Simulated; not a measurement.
# BGeO+ (triplet): trial inputs and their diagnosis

3 inputs are run for BGeO+ (triplet) as typed; the log has to tell whether the result can be used and what must change.

Method: the settings change from run to run; program: unnamed code, Gaussian basis.

26 further runs of the same task are left out: 6 for a known fault of the program, 9 that didn't finish, 11 set aside as unsound or not needed.

### 1 What is computed

The geometry is a PBE0/def2-TZVP stationary point (not a proven minimum) of the parent state, kept for this charge and spin. No spin-orbit coupling is included. The filled d shell of Ge may be among the frozen orbitals whatever the setting's name suggests; the logs give the count.

3 atoms, charge 1, spin multiplicity 3.

Atoms are counted from 1 here; the program's logs count them from 0.

Bond lengths: B1–O2 1.282 Å, O2–Ge3 1.826 Å. Angles: B1–O2–Ge3 180.0°.

Coordinates:

```xyz
3
charge 1, multiplicity 3
B     0.0000    0.0000   -1.4638
O     0.0000    0.0000   -0.1813
Ge    0.0000    0.0000    1.6451
```

### 2 Attempt 1

File in.yaml:

```yaml
crystal:
  periodic: [false, false, false]
  atoms:
    - {symbol: B, position_ang: [0.000000, 0.000000, -1.463800]}
    - {symbol: O, position_ang: [0.000000, 0.000000, -0.181300]}
    - {symbol: Ge, position_ang: [0.000000, 0.000000, 1.645100]}
basis:
  gaussian: {orbitals: cc-pVDZ}
total_charge: 1
magnetization: {spin_polarized: false, initial_magnetization: 2}
correlation: {active_space: {window: {electrons: 4, orbitals: 4}, states: [{multiplicity: 3, irrep: Sigma, weights: [1]}]}}
```

Started as:

```sh
$ dft run in.yaml --threads 1 --pin off --events-out ev --progress --plain --max-ram 2393MiB
```

Standard output:

```text
Functional definition: HF
  name "HF"
  cite "Fock, Z. Phys. 61, 126 (1930) doi:10.1007/BF01340294"
  parent pbe
  exchange = exact_x
  correlation = 0
1016 factors; integrals over basis functions are off by at most 1.4e-7 eV
mean field evaluation 1: about -59164.6239 eV, gradient 6.2e1 eV
mean field evaluation 2: about -59164.6807 eV, gradient 6.2e1 eV
mean field evaluation 4: about -59173.1024 eV, gradient 5.4e0 eV
mean field evaluation 8: about -59173.3086 eV, gradient 4.3e-1 eV
mean field evaluation 16: about -59163.3691 eV, gradient 4.0e1 eV
mean field evaluation 32: about -59168.5542 eV, gradient 4.3e0 eV
mean field evaluation 64: about -59169.9701 eV, gradient 5.7e0 eV
mean field evaluation 96: about -59168.4062 eV, gradient 4.1e0 eV
mean field evaluation 128: about -59168.7149 eV, gradient 3.7e-1 eV
mean field -59173.30971873 eV, -2174.5790230534 hartree, gradient 7.9e-6 eV, S^2 2.000000; 9 other end points of the search recorded, 0 dependent functions left out
reference -59173.30971873 eV, -2174.5790230534 hartree; 23, 21 occupied and 32, 34 virtual orbitals, 1016 factors
Error: the irrep Sigma is not accepted for these orbitals, which take A1, B1, B2, A2, or 1 to 4
```

Run time: 2.9 s. Hardware: 1 thread of Arm Neoverse V2, shared host.

**Diagnosis.** The run stopped with an error. Fix: name an irrep that the log lists.

### 3 Attempt 2

File in.yaml:

```yaml
crystal:
  periodic: [false, false, false]
  atoms:
    - {symbol: B, position_ang: [0.000000, 0.000000, -1.463800]}
    - {symbol: O, position_ang: [0.000000, 0.000000, -0.181300]}
    - {symbol: Ge, position_ang: [0.000000, 0.000000, 1.645100]}
basis:
  gaussian: {orbitals: def2-SVP}
total_charge: 1
magnetization: {spin_polarized: false, initial_magnetization: 3}
hamiltonian: {pseudopotentials: {relativity: none}}
correlation: {method: ccsd_t, electrons: outside_noble_gas}
scf: {lower_state_search: light}
output: {forces: true}
```

The command is unchanged.

Standard output:

```text
Error: a molecule whose nuclei and cores have a total charge of 45 cannot have a net charge of 1 together with 3 unpaired electrons
```

Wall time 0.03 s (1 thread of Arm Neoverse V2, shared host).

Diagnosis: The run was refused. The number of unpaired electrons doesn't fit the electron count. To mend it, make charge and initial_magnetization agree.

### 4 Attempt 3

File in.yaml:

```yaml
crystal:
  periodic: [false, false, false]
  atoms:
    - {symbol: B, position_ang: [0.000000, 0.000000, -1.463800]}
    - {symbol: O, position_ang: [0.000000, 0.000000, -0.181300]}
    - {symbol: Ge, position_ang: [0.000000, 0.000000, 1.645100]}
basis:
  gaussian: {orbitals: cc-pVDZ}
total_charge: 1
magnetization: {spin_polarized: true, initial_magnetization: 8}
correlation: {method: mp2, electrons: valence}
output: {forces: true}
```

The command is unchanged.

Standard output, cut to the lines that bear on the results:

```text
Functional definition: HF
  name "HF"
  cite "Fock, Z. Phys. 61, 126 (1930) doi:10.1007/BF01340294"
  parent pbe
[...]
591 factors; integrals over basis functions are off by at most 7.6e-4 eV
[...]
mean field -59155.09884956 eV, -2173.9097859554 hartree, gradient 1.7e-6 eV, S^2 20.009974; 2 other end points of the search recorded, 0 dependent functions left out
11 core orbitals not correlated: weight in the atoms' cores, before any rotation towards them, 1.000 or more for the frozen orbitals, at most 0.000 for the correlated occupied ones
reference -59155.09884956 eV, -2173.9097859554 hartree; 15, 7 occupied and 29, 37 virtual orbitals, 591 factors
second order -4.02177415 eV of doubles, -0.00000000 eV of singles
[...]
Total energy: -59159.12062371 eV, -2174.0575834292 hartree
Atom 0 at     0.000000     0.000000    -1.463800 Å, force    -0.000000     0.000000   -19.294826 eV/Å
Atom 1 at     0.000000     0.000000    -0.181300 Å, force     0.000000    -0.000000    12.526227 eV/Å
Atom 2 at     0.000000     0.000000     1.645100 Å, force     0.000000    -0.000000     6.768599 eV/Å
Dipole moment:    -0.000000    -0.000000     0.735017 e Å
```

It took 1.8 s on 1 thread of Arm Neoverse V2, shared host.

What is wrong: The run converged, which proves nothing about the input. Far too many unpaired electrons are asked for. Its energy belongs to the state of multiplicity 9, not to the triplet that was meant. Fix: set initial_magnetization to that of the wanted state.

### 5 Summary

```tsv
attempt	level	ended	cause	time
1	CASSCF(4,4)/cc-pVDZ	stopped by an error	the symmetry label isn't in the molecule's group	2.9 s
2	CCSD(T) on ROHF/def2-SVP	refused	the number of unpaired electrons doesn't fit the electron count	0.03 s
3	MP2 on UHF/cc-pVDZ	converged	far too many unpaired electrons are asked for	1.8 s
```

1 stopped by an error, 1 refused, 1 converged. The input that converges on a wrong geometry or spin is the dangerous one: no error points at it, so geometry and ⟨S²⟩ have to be checked.
